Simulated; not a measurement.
**Th: how the settings move a single-point run**

Aim: see which settings change the result for Th, by how much, and at what cost.

Method: reference: DFT, PBE, all-electron LAPW, scalar-relativistic.

## Step 1: Starting point

It takes space group Im-3m (No. 229, cubic). The conventional cell has a = 4.110 Å, b = 4.110 Å, c = 4.110 Å, α = 90.00°, β = 90.00°, γ = 90.00°. Th (site symmetry m-3m) has 8 Th at 3.56 Å as nearest neighbours.

As a file:

```cif
data_structure
_symmetry_space_group_name_H-M 'Im-3m'
_symmetry_Int_Tables_number 229
_cell_length_a 4.1100
_cell_length_b 4.1100
_cell_length_c 4.1100
_cell_angle_alpha 90.000
_cell_angle_beta 90.000
_cell_angle_gamma 90.000
_cell_volume 69.43
loop_
_atom_site_label
_atom_site_type_symbol
_atom_site_symmetry_multiplicity
_atom_site_Wyckoff_symbol
_atom_site_fract_x
_atom_site_fract_y
_atom_site_fract_z
_atom_site_occupancy
Th1 Th 2 a 0.00000 0.00000 0.00000 1
```

## Step 2: Reference

File input.yaml:

```yaml
crystal:
  lattice:
    - [-2.055, 2.055, 2.055]
    - [2.055, -2.055, 2.055]
    - [2.055, 2.055, -2.055]
  atoms:
    - { symbol: Th, position: [0.0, 0.0, 0.0] }
kpoints:
  mp_grid: { grid: [14, 14, 14] }
  band_path:
    path:
      - [0.0, 0.0, 0.0]
      - [0.5, -0.5, 0.5]
      - [0.0, 0.0, 0.5]
      - [0.0, 0.0, 0.0]
      - [0.25, 0.25, 0.25]
      - [0.5, -0.5, 0.5]
      - [0.25, 0.25, 0.25]
      - [0.0, 0.0, 0.5]
    npoints: 14
scf:
  occupations: { method: fermi_dirac, width: 0.03 }
hamiltonian:
  xc: pbe
  pseudopotentials: { kind: all_electron, lapw: { basis_error: 0.001 } }
output:
  forces: true
  stress: true
  eigenvalues: true
  fatbands: true
  populations: true
  dos: { projected: true, de: 0.2, e_range: [-14, 8] }
```

Run with:

```
> dft run input.yaml --threads 1 --pin off --max-ram 2048MiB --backend cpu --events-out ev --progress --plain --runs-dir out
```

Excerpt of the output:

```text
[...]
Basis set: ecut = 131.75526208072543 eV, 135 PW (Γ), exchange–correlation at level 2
[...]
k-points: 104 of 2744
[...]
SCF iter   1: F=—  HF=-719302.617896 eV  |F-HF|=—  |Δ(HF+E_count)|=         —  Δρ=4.80e-3  dr2=8.47e-3  ethr=3.01e-5  ⟨swp⟩=3.7  Hψ=13231  notcnv=0
preconditioner: auto → Kerker (q_TF=auto, 2.632 Å⁻¹)  [metal: Δε(μ)=0.012 eV  Ē_g=12.315 eV  σ=0.030 eV  W_gap=0.10  n_scr=12 (ndim 8)  ℏωp=19.9 eV  f_vac=0.000  D(μ)=2.53/eV (n_scr^D=18)]
SCF iter   2: F=—  HF=-719302.618430 eV  |F-HF|=—  |Δ(HF+E_count)|=   5.34e-4  Δρ=3.36e-3  dr2=4.71e-3  ethr=3.01e-5  ⟨swp⟩=2.0  Hψ=6055  notcnv=0
[...]
SCF iter   6: F=—  HF=-719302.619068 eV  |F-HF|=—  |Δ(HF+E_count)|=   5.15e-6  Δρ=4.78e-5  dr2=7.58e-7  ethr=1.94e-8  ⟨swp⟩=2.2  Hψ=6078  notcnv=0
SCF iter   7: F=-719302.619068 eV  HF=-719302.619068 eV  |F-HF|=3.42e-8  |Δ(HF+E_count)|=   7.95e-8  Δρ=9.33e-6  dr2=2.81e-8  ethr=2.71e-9  ⟨swp⟩=2.0  Hψ=6058  notcnv=0
[...]
SCF converged after 7 iterations
Free energy (F): -719302.619068 eV
[...]
E sigma→0 (E₀):  -719302.615504 eV
[...]
Fermi energy:    19.322529 eV
[...]
  P = ⅓ Tr σ = -3.2821 GPa (-32.821 kbar)
[...]
```

It took 14 s on 1 thread of Intel Xeon Platinum 8488C (Sapphire Rapids), shared host; peak memory 0.34 GiB.

## Step 3: Variant: mixing.algorithm broyden, mixing.beta 0.9

input.yaml: that of step 2 with these lines changed.

```diff
@@ -22,2 +22,3 @@
   occupations: { method: fermi_dirac, width: 0.03 }
+  mixing: { algorithm: broyden, beta: 0.9 }
 hamiltonian:
@@ -29,4 +30,2 @@
   eigenvalues: true
-  fatbands: true
   populations: true
-  dos: { projected: true, de: 0.2, e_range: [-14, 8] }
```

Run with:

```
> dft run input.yaml --threads 1 --pin off --max-ram 2048MiB --backend cpu --events-out ev --progress --plain --runs-dir out
```

What it wrote:

```text
Th: projections on atomic orbitals take those of the free atom 1s2 2s2 2p6 3s2 3p6 3d10 4s2 4p6 4d10 4f14 5s2 5p6 5d10 5f0 6s2 6p6 6d2 7s2, of charge +0.00 (hamiltonian.pseudopotentials.projection_atoms)
LAPW: plane waves up to 5.881 Å⁻¹, error target 1.0e-3 eV per atom; small_component_spin mean_spin; Th in spheres of 1.780 Å, 28 of its electrons in bands, Dirac shells []
Engine: dft
Pseudopotentials: kind: all_electron
Pseudopotential: Th, LAPW, valence charge 28, Koelling and Harmon's equation, gaussian nucleus
Functional definition: PBE
  parameter kappa = 0.804
  parameter beta = 0.06672455060314922
  exchange = pbe_x(kappa = kappa, mu = beta*pi^2/3)
  correlation = pbe_c(beta = beta)
Crystal: 1 atoms, lattice volume = 34.713 Å³
Basis set: ecut = 131.75526208072543 eV, 135 PW (Γ), exchange–correlation at level 2
Bands: 18, of which v1, the nominal top of the filled ones, is band 14 counted from 1 (13 counted from 0)
Symmetry: 48 space group operations
Space group: Im-3m (ITA 229), of the structure as read, at distance tolerance 3.3e-5 Å
k-points: 104 of 2744
Non-local potential: Th, projectors of the file, none
Initial density: superposition of atomic densities (chi_scale 0.1, normalization cell)
Initial wavefunctions: plane waves of lowest kinetic energy (no species holds an atomic orbital)
Functional: x = pbe(κ = 0.804, μ = 0.2195149727645171), c = pbe(β = 0.06672455060314922)
iter 1 solved again at ethr=3.01e-5 eV; its pass at ethr=1.00e-1 eV (dr2=8.44e-3 eV) is discarded
SCF iter   1: F=—  HF=-719302.617895 eV  |F-HF|=—  |Δ(HF+E_count)|=         —  Δρ=4.80e-3  dr2=8.47e-3  ethr=3.01e-5  ⟨swp⟩=3.7  Hψ=13231  notcnv=0
preconditioner: auto → Kerker (q_TF=auto, 2.632 Å⁻¹)  [metal: Δε(μ)=0.012 eV  Ē_g=12.315 eV  σ=0.030 eV  W_gap=0.10  n_scr=12 (ndim 8)  ℏωp=19.9 eV  f_vac=0.000  D(μ)=2.53/eV (n_scr^D=18)]
SCF iter   2: F=—  HF=-719302.618643 eV  |F-HF|=—  |Δ(HF+E_count)|=   7.48e-4  Δρ=2.26e-3  dr2=2.53e-3  ethr=3.01e-5  ⟨swp⟩=2.0  Hψ=6055  notcnv=0  κ⁻¹=1.0e0(r=1)
SCF iter   3: F=—  HF=-719302.619031 eV  |F-HF|=—  |Δ(HF+E_count)|=   3.88e-4  Δρ=1.03e-3  dr2=6.55e-4  ethr=9.04e-6  ⟨swp⟩=2.0  Hψ=6056  notcnv=0  κ⁻¹=5.0e-2(r=2)
iter 4 solved again at ethr=9.03e-8 eV; its pass at ethr=2.34e-6 eV (dr2=2.53e-5 eV) is discarded
SCF iter   4: F=—  HF=-719302.619079 eV  |F-HF|=—  |Δ(HF+E_count)|=   4.77e-5  Δρ=2.56e-4  dr2=2.53e-5  ethr=9.03e-8  ⟨swp⟩=2.0  Hψ=9831  notcnv=0  κ⁻¹=9.8e-3(r=3)
SCF iter   5: F=—  HF=-719302.619071 eV  |F-HF|=—  |Δ(HF+E_count)|=   7.64e-6  Δρ=1.37e-4  dr2=7.38e-6  ethr=9.03e-8  ⟨swp⟩=2.1  Hψ=6071  notcnv=0  κ⁻¹=1.8e-3(r=4)
SCF iter   6: F=—  HF=-719302.619068 eV  |F-HF|=—  |Δ(HF+E_count)|=   2.91e-6  Δρ=3.01e-5  dr2=3.25e-7  ethr=2.63e-8  ⟨swp⟩=2.1  Hψ=6063  notcnv=0  κ⁻¹=2.5e-4(r=5)
SCF iter   7: F=-719302.619068 eV  HF=-719302.619068 eV  |F-HF|=4.89e-9  |Δ(HF+E_count)|=   1.54e-8  Δρ=7.65e-6  dr2=1.44e-8  ethr=1.16e-9  ⟨swp⟩=2.0  Hψ=6056  notcnv=0
SCF 1 converged in 7 iterations: F = -719302.619068 eV  dr2 = 1.44e-8
NSCF: frozen V_eff on 99 k-points
SCF converged after 7 iterations
Stability not checked: this state was not tested for a lower state beside it, because the mixer in use, unlike msr1, does not test its closes by its own steps (another_mixer; see scf.mixing.algorithm and scf.lower_state_search)
Free energy (F): -719302.619068 eV
Harris-Foulkes:  -719302.619068 eV  (|F-HF|=4.89e-9)
Internal energy: -719302.611940 eV  (E = F + TS)
E sigma→0 (E₀):  -719302.615504 eV
Entropy (-TS):   -0.007129 eV (-7.129 meV/atom)
Fermi energy:    19.322505 eV
--- Per-component energies (eV) ---
  E_band       = -1589.855179
  E_kinetic    = 858884.368639
  E_xc         = -12437.517937
  E_electrostatic = -1565749.462641  (all electrons and nuclei)
  E_smearing   = -0.007129  (= −TS)
  E_closure    = 0.000000  (closes the sum)
  E_atoms      = -719295.582643  (free atoms, spherical and without spin; not in F)
  Σ components = -719302.619068   (vs F -719302.619068, Δ=0.00e0)
  Basis errors (estimates in eV, not in F): energy 3.8e-4 per atom: plane waves 3.6e-4 (1.9e-4 summed), levels above the bands 2.2e-22, relativity 2.5e-8, radial functions 2.2e-5, core shells 4.4e-7; eigenvalues (radial functions only) 9.1e-7; not estimated: angular momenta, meshes, grids; target (lapw.basis_error) 1.0e-3; muffin-tin radii Th 1.780 Å
--- Forces (eV/Å), atoms counted from 1 ---
  atom   1  Th    -0.00000000     0.00000000    -0.00000000
  max |Σ_I F_I| component: 6.57e-31 eV/Å
--- Stress (GPa, compression-positive) ---
       -3.282136       0.000000      -0.000000
        0.000000      -3.282136       0.000000
       -0.000000       0.000000      -3.282136
  P = ⅓ Tr σ = -3.2821 GPa (-32.821 kbar)
--- Band table (eV; the first three rows and the last of 104) ---
  k-point 0: bands = ["-164.2374", "-164.2374", "-164.2374", "-64.8128", "-64.8128", "-64.8066", "-64.8066", "-64.8066", "-20.2934", "2.7687", "2.7687", "2.7687", "14.6870", "20.4238", "20.4238", "20.4238", "20.6106", "20.6106"]
  k-point 1: bands = ["-164.2374", "-164.2374", "-164.2374", "-64.8129", "-64.8129", "-64.8066", "-64.8065", "-64.8065", "-20.2847", "2.6540", "2.7363", "2.7673", "14.9026", "20.0638", "20.1052", "20.4146", "20.6740", "20.8988"]
  k-point 2: bands = ["-164.2374", "-164.2374", "-164.2374", "-64.8129", "-64.8129", "-64.8066", "-64.8064", "-64.8063", "-20.2604", "2.3482", "2.6470", "2.7632", "15.4765", "19.6359", "19.7120", "20.3959", "20.8233", "21.1522"]
  k-point 103: bands = ["-164.2374", "-164.2374", "-164.2374", "-64.8133", "-64.8133", "-64.8053", "-64.8053", "-64.8053", "-19.9853", "1.4729", "1.4729", "1.4729", "16.7370", "16.7370", "20.7601", "21.1869", "21.1869", "21.1869"]
--- Löwdin populations: 1 site ---
  site symbol       q [e]
     0     Th     89.9871
  spilling = 0.000143 (of n_electrons = 90.000000)
```

It took 9.3 s on 1 thread of Intel Xeon Platinum 8488C (Sapphire Rapids), shared host; peak memory 0.35 GiB.

Energy and cycle count are those of the reference, so the change (mixing) left the result and the number of cycles as they were.

## Step 4: All runs together

| run | ending | energy change | pressure (GPa) | gap (eV) | force (eV/Å) | cycles | time |
| --- | --- | --- | --- | --- | --- | --- | --- |
| reference | converged | 0 | -3.3 | 0.00 | 0.00 | 7 | 14 s |
| 1: mixing.algorithm broyden, mixing.beta 0.9 | converged | 0.0 meV/atom | -3.3 | 0.00 | 0.00 | 7 | 9.3 s |

Times don't compare one to one where runs were asked for different outputs or read a saved state (see the inputs); cycles may leave out searches for a lower state.

Residual by cycle in the longest SCF loop of each run; runs are numbered as in the table. The quantity is the density residual dr2, in eV.

```
cycle  reference    run 1
    1    0.00847  0.00847
    2    0.00471  0.00253
    3     7.8e-4   6.5e-4
    4     2.7e-5   2.5e-5
    5     5.4e-6   7.4e-6
    6     7.6e-7   3.3e-7
    7     2.8e-8   1.4e-8
```

Energy and cycle count are those of the reference, so the change (mixing) left the result and the number of cycles as they were.
